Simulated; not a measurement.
# Ru: stress in a strained cell

Aim: deform Ru (zz strain of +3 %) and compute stress, forces and field gradients with LAPW, PAW and all-electron datasets made for the crystal.

Program: an electronic-structure code. Level of theory: DFT PBEsol, scalar-relativistic. These are calculated values, not measurements.

## (1) Starting point

It takes space group P6_3/mmc (No. 194, hexagonal). Conventional cell: a = 2.706 Å, b = 2.706 Å, c = 4.282 Å, α = 90.00°, β = 90.00°, γ = 120.00°. Ru (site symmetry -6m2) has 12 Ru at 2.65 to 2.71 Å as nearest neighbours.

Structure file:

```
CELL_PARAMETERS angstrom
2.70580 0.00000 0.00000
-1.35290 2.34329 0.00000
0.00000 0.00000 4.28190
ATOMIC_POSITIONS crystal
Ru 0.33333 0.66667 0.25000
Ru 0.66667 0.33333 0.75000
```

Atoms are numbered in the order of the input: Ru1, Ru2.

## (2) After the deformation

Space group P6_3/mmc before, P6_3/mmc after.

## (3) All-electron LAPW

input.yaml

```yaml
crystal:
  lattice:
    - [2.7057993342, 0.0, 0.0]
    - [-1.3528996671, 2.343290961, 0.0]
    - [0.0, 0.0, 4.410357]
  atoms:
    - { symbol: Ru, position: [0.3333333333, 0.6666666667, 0.25] }
    - { symbol: Ru, position: [0.6666666667, 0.3333333333, 0.75] }
kpoints:
  mp_grid: { grid: [14, 14, 8] }
  band_path:
    path:
      - [0.0, 0.0, 0.0]
      - [0.5, 0.0, 0.0]
      - [0.3333333333, 0.3333333333, 0.0]
      - [0.0, 0.0, 0.0]
      - [0.0, 0.0, 0.5]
      - [0.5, 0.0, 0.5]
      - [0.3333333333, 0.3333333333, 0.5]
      - [0.0, 0.0, 0.5]
      - [0.5, 0.0, 0.5]
    npoints: 5
scf:
  occupations: { method: fermi_dirac, width: 0.03 }
hamiltonian:
  xc: pbesol
  pseudopotentials: { kind: all_electron, lapw: { basis_error: 0.0005 } }
output:
  forces: true
  stress: true
  eigenvalues: true
```

Started as:

```sh
$ dft run input.yaml --threads 1 --pin off --max-ram 3072MiB --backend cpu --events-out ev --progress --plain --runs-dir out
```

The program printed, cut to the lines that bear on the results:

```text
LAPW: plane waves up to 8.708 Å⁻¹, error target 5.0e-4 eV per atom; small_component_spin mean_spin; Ru in spheres of 1.351 Å, 26 of its electrons in bands, Dirac shells []
[...]
Pseudopotentials: kind: all_electron
Pseudopotential: Ru, LAPW, valence charge 26, Koelling and Harmon's equation, gaussian nucleus
Functional definition: PBEsol
[...]
Crystal: 2 atoms, lattice volume = 27.964 Å³
Basis set: ecut = 288.90276724340873 eV, 313 PW (Γ), exchange–correlation at level 2
Bands: 32, of which v1, the nominal top of the filled ones, is band 26 counted from 1 (25 counted from 0)
Symmetry: 24 space group operations
Space group: P63/mmc (ITA 194), of the structure as read, at distance tolerance 3.0e-5 Å
k-points: 120 of 1568
[...]
SCF iter   1: F=—  HF=-246467.350402 eV  |F-HF|=—  |Δ(HF+E_count)|=         —  Δρ=4.72e-2  dr2=3.04e-1  ethr=5.83e-4  ⟨swp⟩=2.6  Hψ=24842  notcnv=0
[...]
SCF iter   8: F=-246465.940121 eV  HF=-246465.940121 eV  |F-HF|=7.21e-8  |Δ(HF+E_count)|=   3.07e-7  Δρ=1.42e-5  dr2=5.71e-8  ethr=1.05e-9  ⟨swp⟩=2.0  Hψ=11190  notcnv=0
[...]
NSCF: frozen V_eff on 41 k-points
SCF converged after 8 iterations
Free energy (F): -246465.940121 eV
[...]
E sigma→0 (E₀):  -246465.936248 eV
Entropy (-TS):   -0.007746 eV (-3.873 meV/atom)
Fermi energy:    24.703675 eV
[...]
--- Forces (eV/Å), atoms counted from 1 ---
  atom   1  Ru     0.00000000     0.00000000     0.00000000
  atom   2  Ru     0.00000000    -0.00000000     0.00000000
[...]
--- Stress (GPa, compression-positive) ---
       -9.921751       0.000000       0.000000
        0.000000      -9.921751       0.000000
        0.000000       0.000000     -25.004786
  P = ⅓ Tr σ = -14.9494 GPa (-149.494 kbar)
--- Band table (eV; the first three rows and the last of 120) ---
[...]
```

Run time: 26 s. Hardware: 1 thread of Intel Xeon Platinum 8488C (Sapphire Rapids), shared host; peak memory 0.55 GiB.

In short: pressure -14.95 GPa; no gap.

## (4) PAW with frozen cores

input.yaml

```yaml
crystal:
  lattice:
    - [2.7057993342, 0.0, 0.0]
    - [-1.3528996671, 2.343290961, 0.0]
    - [0.0, 0.0, 4.410357]
  atoms:
    - { symbol: Ru, position: [0.3333333333, 0.6666666667, 0.25] }
    - { symbol: Ru, position: [0.6666666667, 0.3333333333, 0.75] }
kpoints:
  mp_grid: { grid: [14, 14, 8] }
scf:
  occupations: { method: fermi_dirac, width: 0.03 }
hamiltonian:
  xc: pbesol
  pseudopotentials: { kind: paw }
output:
  forces: true
  stress: true
  eigenvalues: true
  efg: { contact_densities: true }
```

Started as:

```sh
$ dft run input.yaml --threads 1 --pin off --max-ram 3072MiB --backend cpu --events-out ev --progress --plain --runs-dir out
```

The program printed, cut to the lines that bear on the results:

```text
Ru: output.efg is read without spin–orbit coupling, which moves field gradients at and beside such atoms by some per cent and up to a factor of two; PAW files take it under magnetization.noncollinear and magnetization.spin_orbit
[...]
Pseudopotentials: kind: paw
Pseudopotential: Ru, paw, valence charge 16, recommended cutoff 420 eV (normal)
[... 1 set-up line as earlier in the session ...]
[...]
Crystal: 2 atoms, lattice volume = 27.964 Å³
Basis set: ecut = 420 eV, 549 PW (Γ), exchange–correlation on 40×40×60 points (8 copies of the dense FFT grid, shifted against one another)
Bands: 20, of which v1, the nominal top of the filled ones, is band 16 counted from 1 (15 counted from 0)
[... 2 set-up lines as earlier in the session ...]
k-points: 120 of 1568
[...]
  atom   2  Ru     0.00000000    -0.00000000     0.00000000
[...]
--- Stress (GPa, compression-positive) ---
       -9.905196      -0.000000       0.000000
        0.000000      -9.905196       0.000000
        0.000000       0.000000     -24.965807
  P = ⅓ Tr σ = -14.9254 GPa (-149.254 kbar)
--- PAW observables at the nuclei: V_zz in 10²¹ V/m², potentials from the cell's mean, atoms counted from 1 ---
  atom   1  Ru V_zz =    +0.087969   η = 0.0000   by run symmetry: allowed
            electrostatic potential = -6804.337411 V   contact ρ = 718381.225516 e/Å³
  atom   2  Ru V_zz =    +0.087969   η = 0.0000   by run symmetry: allowed
            electrostatic potential = -6804.337411 V   contact ρ = 718381.225516 e/Å³
--- Band table (eV; the first three rows and the last of 120) ---
  k-point 0: bands = ["-50.4616", "-50.2992", "-20.8874", "-20.0305", "-20.0305", "-19.9076", "-19.8972", "-19.8972", "14.6537", "16.5432", "19.9455", "20.0770", "20.0770", "20.6659", "20.6659", "21.4247", "21.4247", "23.4169", "23.6885", "23.6885"]
[...]
```

Run time: 2.9 s. Hardware: 1 thread of Intel Xeon Platinum 8488C (Sapphire Rapids), shared host; peak memory 0.42 GiB.

Read from it: pressure -14.93 GPa; no gap; Vzz Ru1 0.09 (η = 0.00) (10²¹ V/m²).

## (5) All-electron PAW on datasets made for the crystal

input.yaml, as its differences from that of step 4:

```diff
@@ -14,3 +14,3 @@
   xc: pbesol
-  pseudopotentials: { kind: paw }
+  pseudopotentials: { kind: all_electron, datasets: crystal }
 output:
```

Started as:

```sh
$ dft run input.yaml --threads 1 --pin off --max-ram 3072MiB --backend cpu --events-out ev --progress --plain --runs-dir out
```

The program printed, cut to the lines that bear on the results:

```text
[...]
band count auto-derived: 13 (N_el = 16.0; filled up to band 8; 12 by the electrons, moments and atoms)
Ru: output.efg is read without spin–orbit coupling, which moves field gradients at and beside such atoms by some per cent and up to a factor of two; PAW files take it under magnetization.noncollinear and magnetization.spin_orbit
[...]
[... 1 set-up line as earlier in the session ...]
Pseudopotential: Ru, paw, valence charge 16, recommended cutoff 300 eV (normal), Koelling and Harmon's equation, gaussian nucleus
[... 1 set-up line as earlier in the session ...]
[...]
Crystal: 2 atoms, lattice volume = 27.964 Å³
Basis set: ecut = 300 eV, 313 PW (Γ), exchange–correlation on 32×32×50 points (8 copies of the dense FFT grid, shifted against one another)
Bands: 13, of which v1, the nominal top of the filled ones, is band 8 counted from 1 (7 counted from 0)
[... 1 set-up line as earlier in the session ...]
[...]
  atom   1  Ru    -0.00000000     0.00000000     0.00000000
  atom   2  Ru    -0.00000000    -0.00000000     0.00000000
[...]
--- Stress (GPa, compression-positive) ---
       -9.920671       0.000000       0.000000
       -0.000000      -9.920671       0.000000
        0.000000       0.000000     -25.004520
  P = ⅓ Tr σ = -14.9486 GPa (-149.486 kbar)
  It holds what live shells' own plane waves past their cutoff add
--- PAW observables at the nuclei: V_zz in 10²¹ V/m², potentials from the cell's mean, atoms counted from 1 ---
  atom   1  Ru V_zz =    +0.073260   η = 0.0000   by run symmetry: allowed
            electrostatic potential = -6802.685490 V   contact ρ = 718409.685799 e/Å³
  atom   2  Ru V_zz =    +0.073260   η = 0.0000   by run symmetry: allowed
            electrostatic potential = -6802.685490 V   contact ρ = 718409.685799 e/Å³
--- Band table (eV; the first three rows and the last of 120) ---
  k-point 0: bands = ["16.8310", "18.7211", "22.1255", "22.2572", "22.2572", "22.8461", "22.8461", "23.6050", "23.6050", "25.5913", "25.8691"]
[...]
```

It took 9.5 s on 1 thread of Intel Xeon Platinum 8488C (Sapphire Rapids), shared host; peak memory 0.56 GiB.

Read from it: pressure -14.95 GPa; no gap; Vzz Ru1 0.07 (η = 0.00) (10²¹ V/m²).

## (6) Side by side

Stress (GPa, compression positive):

| method | xx | yy | zz | yz | xz | xy |
| --- | --- | --- | --- | --- | --- | --- |
| LAPW | -9.92 | -9.92 | -25.00 | 0.00 | 0.00 | 0.00 |
| PAW | -9.91 | -9.91 | -24.97 | 0.00 | 0.00 | 0.00 |
| crystal datasets | -9.92 | -9.92 | -25.00 | 0.00 | 0.00 | 0.00 |

| method | pressure (GPa) | Vzz Ru1 (10²¹ V/m²) | SCF cycles, all passes |
| --- | --- | --- | --- |
| LAPW | -14.95 | – | 8 |
| PAW | -14.93 | 0.09 | 6 |
| crystal datasets | -14.95 | 0.07 | 8 |

## (7) Results

| quantity | value |
| --- | --- |
| pressure | LAPW -14.95, PAW -14.93, crystal datasets -14.95 GPa |
| largest shear or deviatoric stress (LAPW) | 10.06 GPa |

The largest part of the stress beyond the pressure is 10.06 GPa in size, in the zz component; the atoms are carried along and not relaxed. No run of the undeformed cell stands beside it, so the pressure holds what the given cell had before the change. PAW: stress within 0.04 GPa of LAPW. Crystal datasets: stress within 0.01 GPa of LAPW.
